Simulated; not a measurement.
# YPd3: stress in a strained cell, part 2 of 2

Aim: deform YPd3 (zz strain of +2 %) and compute stress, forces and field gradients with LAPW, PAW and all-electron datasets made for the crystal.

DFT LDA; a database cell (COD). «Crystal datasets» are all-electron PAW datasets made for this crystal. The steps go on from the part before.

### 5 Datasets made for this crystal

input.yaml

```yaml
crystal:
  lattice:
    - [4.068, 0.0, 0.0]
    - [0.0, 4.068, 0.0]
    - [0.0, 0.0, 4.14936]
  atoms:
    - { symbol: "Y", position: [0.0, 0.0, 0.0] }
    - { symbol: Pd, position: [0.0, 0.5, 0.5] }
    - { symbol: Pd, position: [0.5, 0.0, 0.5] }
    - { symbol: Pd, position: [0.5, 0.5, 0.0] }
kpoints:
  mp_grid: { grid: [8, 8, 8] }
scf:
  occupations: { method: fermi_dirac, width: 0.05 }
hamiltonian:
  xc: lda
  pseudopotentials: { kind: all_electron, datasets: crystal }
output:
  forces: true
  stress: true
  eigenvalues: true
  efg: { contact_densities: true }
```

Launch:

```sh
> dft run input.yaml --threads 1 --pin off --max-ram 4096MiB --backend cpu --events-out ev --progress --plain --runs-dir out
```

Standard output:

```text
hamiltonian.pseudopotentials.datasets: crystal makes datasets for this crystal and solves the spheres of its atoms anew in each pass: cutoff 260.0 eV, the density's 1040.0 eV; for an error of 0.50 meV an atom under PBE, 2.0 meV for the cell; an energy difference from a run of another recipe may be off by several times the error for the cell, under r2SCAN by more, where some 0.1 meV an atom stays at smaller errors; Y in spheres of 1.376 Å, 11 of its electrons in bands; Pd in spheres of 1.376 Å, 18 of its electrons in bands
band count auto-derived: 41 (N_el = 65.0; filled up to band 33; 39 by the electrons, moments and atoms)
Y, Pd: output.efg is read without spin–orbit coupling, which moves field gradients at and beside such atoms by some per cent and up to a factor of two; PAW files take it under magnetization.noncollinear and magnetization.spin_orbit
Engine: dft
Pseudopotentials: kind: all_electron
Pseudopotential: Y, paw, valence charge 11, recommended cutoff 260 eV (normal), Koelling and Harmon's equation, gaussian nucleus
Pseudopotential: Pd, paw, valence charge 18, recommended cutoff 260 eV (normal), Koelling and Harmon's equation, gaussian nucleus
Functional definition: SPW92
  exchange = slater_x
  correlation = pw_c
Crystal: 4 atoms, lattice volume = 68.666 Å³
Basis set: ecut = 260 eV, 643 PW (Γ)
Bands: 41, of which v1, the nominal top of the filled ones, is band 33 counted from 1 (32 counted from 0)
Symmetry: 16 space group operations
Space group: P4/mmm (ITA 123), of the structure as read, at distance tolerance 4.1e-5 Å
k-points: 75 of 512
Non-local potential: Y, projectors of the file, l = 0: 2, l = 1: 2, l = 2: 1
Non-local potential: Pd, projectors of the file, l = 0: 2, l = 1: 2, l = 2: 2
PAW form: soft (Blöchl's): semilocal exchange-correlation on the pseudo side does not see the compensation charge
PAW one-centre angular grid: Y, 590 points (default); XC on its mesh's 1893 points in the sphere
PAW one-centre angular grid: Pd, 590 points (default); XC on its mesh's 1877 points in the sphere
Initial density: superposition of atomic densities (neutral atoms: chi_scale 0, normalization atom)
Initial wavefunctions: pseudopotential atomic-orbital guess
Functional: x = slater, c = lda
iter 1 solved again at ethr=1.33e-2 eV; its pass at ethr=1.00e-1 eV (dr2=8.65e0 eV) is discarded
SCF iter   1: F=—  HF=-503557.190654 eV  |F-HF|=—  |Δ(HF+E_count)|=         —  Δρ=1.11e-1  dr2=9.54e0  ethr=1.33e-2  ⟨swp⟩=2.3  Hψ=14757  notcnv=0
preconditioner: auto → Kerker (q_TF=auto, 2.703 Å⁻¹)  [metal: Δε(μ)=0.019 eV  Ē_g=9.808 eV  σ=0.050 eV  W_gap=0.10  n_scr=26 (ndim 8)  ℏωp=28.0 eV  f_vac=0.000  D(μ)=3.87/eV (n_scr^D=32)]
iter 2 solved again at ethr=3.17e-4 eV; its pass at ethr=1.33e-2 eV (dr2=2.06e-1 eV) is discarded
SCF iter   2: F=—  HF=-503555.664063 eV  |F-HF|=—  |Δ(HF+E_count)|=    1.53e0  Δρ=1.62e-2  dr2=1.98e-1  ethr=3.17e-4  ⟨swp⟩=3.7  Hψ=13082  notcnv=0
SCF iter   3: F=—  HF=-503555.407534 eV  |F-HF|=—  |Δ(HF+E_count)|=   2.57e-1  Δρ=1.46e-2  dr2=1.58e-1  ethr=3.04e-4  ⟨swp⟩=3.0  Hψ=6486  notcnv=0
SCF iter   4: F=—  HF=-503555.465438 eV  |F-HF|=—  |Δ(HF+E_count)|=   5.79e-2  Δρ=1.46e-2  dr2=1.88e-1  ethr=2.42e-4  ⟨swp⟩=3.0  Hψ=8257  notcnv=0  defer=1
SCF iter   5: F=—  HF=-503555.486539 eV  |F-HF|=—  |Δ(HF+E_count)|=   2.11e-2  Δρ=7.81e-3  dr2=5.96e-2  ethr=2.42e-4  ⟨swp⟩=2.9  Hψ=6253  notcnv=0
SCF iter   6: F=—  HF=-503555.482110 eV  |F-HF|=—  |Δ(HF+E_count)|=   4.43e-3  Δρ=2.70e-3  dr2=8.06e-3  ethr=9.17e-5  ⟨swp⟩=2.9  Hψ=6346  notcnv=0
SCF iter   7: F=—  HF=-503555.484084 eV  |F-HF|=—  |Δ(HF+E_count)|=   1.97e-3  Δρ=1.02e-3  dr2=6.47e-4  ethr=1.24e-5  ⟨swp⟩=2.6  Hψ=5650  notcnv=0
SCF iter   8: F=—  HF=-503555.484076 eV  |F-HF|=—  |Δ(HF+E_count)|=   8.02e-6  Δρ=6.80e-4  dr2=2.70e-4  ethr=9.95e-7  ⟨swp⟩=2.4  Hψ=6493  notcnv=0
SCF iter   9: F=—  HF=-503555.484034 eV  |F-HF|=—  |Δ(HF+E_count)|=   4.22e-5  Δρ=1.35e-4  dr2=1.92e-5  ethr=4.16e-7  ⟨swp⟩=3.0  Hψ=5878  notcnv=0
SCF iter  10: F=—  HF=-503555.484034 eV  |F-HF|=—  |Δ(HF+E_count)|=   2.91e-7  Δρ=6.56e-5  dr2=4.75e-6  ethr=2.96e-8  ⟨swp⟩=2.8  Hψ=5630  notcnv=0
SCF iter  11: F=-503555.484033 eV  HF=-503555.484033 eV  |F-HF|=3.69e-8  |Δ(HF+E_count)|=   6.40e-7  Δρ=7.11e-6  dr2=7.93e-8  ethr=7.31e-9  ⟨swp⟩=2.2  Hψ=5542  notcnv=0
SCF 1 converged in 11 iterations: F = -503555.484061 eV  dr2 = 7.93e-8
  Residual-converged pass: ⟨swp⟩=4.0  Hψ=8399  notcnv=0  max |occ|·‖R‖ = 6.4e-6 eV (tolerance 6.7e-6 eV)  dr2=6.65e-8  dr2_onsite=2.10e-8  max |Δocc| = 1.9e-9
SCF converged after 11 iterations
Free energy (F): -503555.484061 eV
Harris-Foulkes:  -503555.484061 eV  (|F-HF|=3.69e-8)
Internal energy: -503555.471326 eV  (E = F + TS)
E sigma→0 (E₀):  -503555.477693 eV
Entropy (-TS):   -0.012735 eV (-3.184 meV/atom)
Past the cutoff: the bands carry plane waves up to 1.75 times it, of which those up to 1.5 times it add -0.000414 eV an atom, each by itself; the spheres take 0.000496 eV an atom off the energy for waves past 1.75 times it
By the cutoff:   a pressure is off by up to 0.009 GPa (1.2 times the spheres' own share and the shells' term, over an atom's volume, and 0.004 GPa: a bound that held against runs at twice the plane waves)
Past the cutoffs: a stress includes -0.0004 GPa for waves and charges beyond them, in addition to the slope of what the spheres take
In the spheres:  the bands' charges fall short by 1.5e-6 e at most (sound up to 1e-3)
Fermi energy:    18.579014 eV
--- Per-component energies (eV) ---
  The terms above E_closure are by the made datasets' own strengths, without shells solved beside the bands.
--- Forces (eV/Å), atoms counted from 1 ---
  atom   1  Y      0.00000000     0.00000000     0.00000000
  atom   2  Pd    -0.00000000     0.00000000     0.00000000
  atom   3  Pd    -0.00000000     0.00000000     0.00000000
  atom   4  Pd    -0.00000000    -0.00000000     0.00000000
  max |Σ_I F_I| component: 3.04e-29 eV/Å
--- Stress (GPa, compression-positive) ---
       -7.678567       0.000000       0.000000
        0.000000      -7.678567       0.000000
        0.000000       0.000000      -9.359750
  P = ⅓ Tr σ = -8.2390 GPa (-82.390 kbar)
--- PAW observables at the nuclei: V_zz in 10²¹ V/m², potentials from the cell's mean, atoms counted from 1 ---
  atom   1  Y  V_zz =    -0.025420   η = 0.0000   by run symmetry: allowed
            electrostatic potential = -5719.738590 V   contact ρ = 442002.769767 e/Å³
  atom   2  Pd V_zz =    -8.306502   η = 0.0717   by run symmetry: allowed
            electrostatic potential = -7249.214081 V   contact ρ = 862096.804332 e/Å³
  atom   3  Pd V_zz =    -8.306502   η = 0.0717   by run symmetry: allowed
            electrostatic potential = -7249.214081 V   contact ρ = 862096.804325 e/Å³
  atom   4  Pd V_zz =    -8.872927   η = 0.0000   by run symmetry: allowed
            electrostatic potential = -7249.184529 V   contact ρ = 862097.508150 e/Å³
--- Band table (eV; the first three rows and the last of 75) ---
  k-point 0: bands = ["-65.0808", "-65.0456", "-65.0306", "-30.9654", "-30.9654", "-30.9495", "-30.8990", "-30.8990", "-30.8821", "-30.7493", "-30.7261", "-30.7261", "-22.9023", "-2.9946", "-2.9919", "-2.9919", "12.3604", "13.9311", "13.9462", "14.2347", "14.3744", "14.3744", "14.3821", "16.3070", "16.4520", "16.4520", "17.5866", "17.7368", "18.1667", "18.5626", "18.5626", "18.6769", "21.9300", "22.2118", "22.2676", "22.2676", "22.3299"]
  k-point 1: bands = ["-65.0802", "-65.0463", "-65.0306", "-30.9624", "-30.9624", "-30.9450", "-30.9005", "-30.9005", "-30.8823", "-30.7545", "-30.7276", "-30.7276", "-22.9009", "-3.0136", "-2.9941", "-2.9941", "12.5456", "14.0452", "14.0501", "14.3229", "14.4398", "14.4779", "14.4779", "16.2308", "16.5046", "16.5046", "17.4937", "17.7405", "18.0696", "18.2718", "18.2718", "18.6771", "20.7318", "22.1383", "22.1383", "22.2230", "22.8466"]
  k-point 2: bands = ["-65.0785", "-65.0480", "-65.0306", "-30.9541", "-30.9541", "-30.9332", "-30.9051", "-30.9051", "-30.8828", "-30.7681", "-30.7313", "-30.7313", "-22.8975", "-3.0592", "-2.9992", "-2.9992", "13.0697", "14.2928", "14.3795", "14.5615", "14.6035", "14.7809", "14.7809", "16.0223", "16.6252", "16.6252", "17.2456", "17.6201", "17.6201", "17.6633", "17.8716", "18.6776", "19.1839", "21.6852", "21.6852", "21.9581", "23.0234"]
  k-point 74: bands = ["-65.0756", "-65.0406", "-65.0406", "-30.9881", "-30.9881", "-30.9711", "-30.9095", "-30.8456", "-30.8456", "-30.8192", "-30.7177", "-30.6886", "-22.8901", "-3.0734", "-3.0734", "-3.0559", "14.0801", "14.0801", "14.0869", "14.3882", "15.8457", "15.8457", "15.9275", "16.4647", "16.5672", "16.5672", "16.6394", "16.8118", "18.2501", "18.3042", "18.3042", "19.4179", "20.4179", "20.4568", "20.4568", "21.2146", "21.3471"]
```

Wall time 44 s (1 thread of Arm Neoverse V1, shared host); peak memory 0.86 GiB.

This run gives: pressure -8.24 GPa; no gap; Vzz Y1 -0.03 (η = 0.00), Pd2 -8.31 (η = 0.07), Pd4 -8.87 (η = 0.00) (10²¹ V/m²).

### 6 Side by side

Stress (GPa, compression positive):

| method | xx | yy | zz | yz | xz | xy |
| --- | --- | --- | --- | --- | --- | --- |
| LAPW | -7.68 | -7.68 | -9.36 | 0.00 | 0.00 | 0.00 |
| PAW | -7.67 | -7.67 | -9.35 | 0.00 | 0.00 | 0.00 |
| crystal datasets | -7.68 | -7.68 | -9.36 | 0.00 | 0.00 | 0.00 |

| method | pressure (GPa) | Vzz Y1 (10²¹ V/m²) | Vzz Pd2 (10²¹ V/m²) | Vzz Pd4 (10²¹ V/m²) | SCF cycles, by the record's count |
| --- | --- | --- | --- | --- | --- |
| LAPW | -8.24 | – | – | – | 12 |
| PAW | -8.23 | -0.03 | -8.41 | -8.99 | 6 |
| crystal datasets | -8.24 | -0.03 | -8.31 | -8.87 | 11 |

### 7 Outcome

This closing draws on all 2 parts.

```
                                 quantity                                              value
                                 pressure  LAPW -8.24, PAW -8.23, crystal datasets -8.24 GPa
largest shear or deviatoric stress (LAPW)                                           1.12 GPa
```

In words: The largest part of the stress beyond the pressure is 1.12 GPa in size, in the zz component; the atoms are carried along and not relaxed. No run of the undeformed cell stands beside it, so pressure and stress hold what the given cell had before the change, as far as its symmetry allows. PAW: stress within 0.01 GPa of LAPW. Crystal datasets: stress within 0.01 GPa of LAPW.
